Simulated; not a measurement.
**BaBr2: one candidate of a structure search**

The task: take a trial cell of BaBr2 to zero force and stress.

Method: DFT PBE+D3(BJ), scalar-relativistic, plane waves, PAW.

## Step 1: The structure to begin with

The structure is tetragonal, space group I4/mmm (No. 139). Conventional cell: a = 3.828 Å, b = 3.828 Å, c = 13.742 Å, α = 90.00°, β = 90.00°, γ = 90.00°. Ba (site symmetry 4/mmm) is surrounded by 8 Br at 3.28 Å. Br (site symmetry 4mm) is surrounded by 4 Ba at 3.28 Å.

Structure file:

```
CELL_PARAMETERS angstrom
-1.91378 1.91378 6.87108
1.91378 -1.91378 6.87108
1.91378 1.91378 -6.87108
ATOMIC_POSITIONS crystal
Ba 0.00000 0.00000 0.00000
Br 0.63539 0.63539 0.00000
Br 0.36461 0.36461 0.00000
```

A structure generator made this guess: sheets of the NdI2 type stacked in turn (I4/mmm, No. 139). Its size is a rough estimate.

## Step 2: Probe: one point on a coarse mesh

input.yaml reads:

```yaml
crystal:
  lattice:
    - [-1.91377618, 1.91377618, 6.8710826]
    - [1.91377618, -1.91377618, 6.8710826]
    - [1.91377618, 1.91377618, -6.8710826]
  atoms:
    - { symbol: Ba, position: [0.0, 0.0, 0.0] }
    - { symbol: Br, position: [0.63538924, 0.63538924, 0.0] }
    - { symbol: Br, position: [0.36461076, 0.36461076, 0.0] }
basis:
  ecutwfc: 420
kpoints:
  mp_grid: { grid: [6, 6, 6] }
hamiltonian:
  xc: pbe
  dispersion: d3bj
scf:
  occupations: { method: gaussian, width: 0.1 }
  lower_state_search: "off"
output:
  forces: true
  stress: true
  eigenvalues: true
```

On the command line:

```
dft run input.yaml --threads 1 --pin off --max-ram 2560MiB --backend cpu --events-out ev --progress --plain --runs-dir out
```

Output, shortened:

```text
[...]
SCF converged after 6 iterations
Free energy (F): -11522.679413 eV
[...]
E sigma→0 (E₀):  -11522.679413 eV
Fermi energy:    5.440826 eV
[...]
--- Forces (eV/Å), atoms counted from 1 ---
  atom   1  Ba    -0.00000000     0.00000000     0.00000000
  atom   2  Br     0.00000000    -0.00000000    -0.09330545
  atom   3  Br    -0.00000000    -0.00000000     0.09330545
[...]
--- Stress (GPa, compression-positive) ---
        3.414155       0.000000       0.000000
        0.000000       3.414155       0.000000
        0.000000       0.000000      -1.488080
  P = ⅓ Tr σ = 1.7801 GPa (17.801 kbar)
--- Band table (eV; the first three rows and the last of 30) ---
  k-point 0: bands = ["-21.9491", "-9.1878", "-9.0056", "-6.8030", "-6.8030", "-6.5144", "1.6244", "3.5813", "3.5813", "4.0517", "4.0517", "4.1181", "6.7814", "8.9633", "9.3123", "11.3096"]
[...]
```

Wall time 4.6 s (1 thread of AMD EPYC (Zen 3), shared host); peak memory 0.38 GiB.

The probe gives pressure 1.8 GPa, largest force 0.09 eV/Å, gap on this mesh 2.65 eV. The coarse relaxation is skipped.

[end of part 1 of 3]
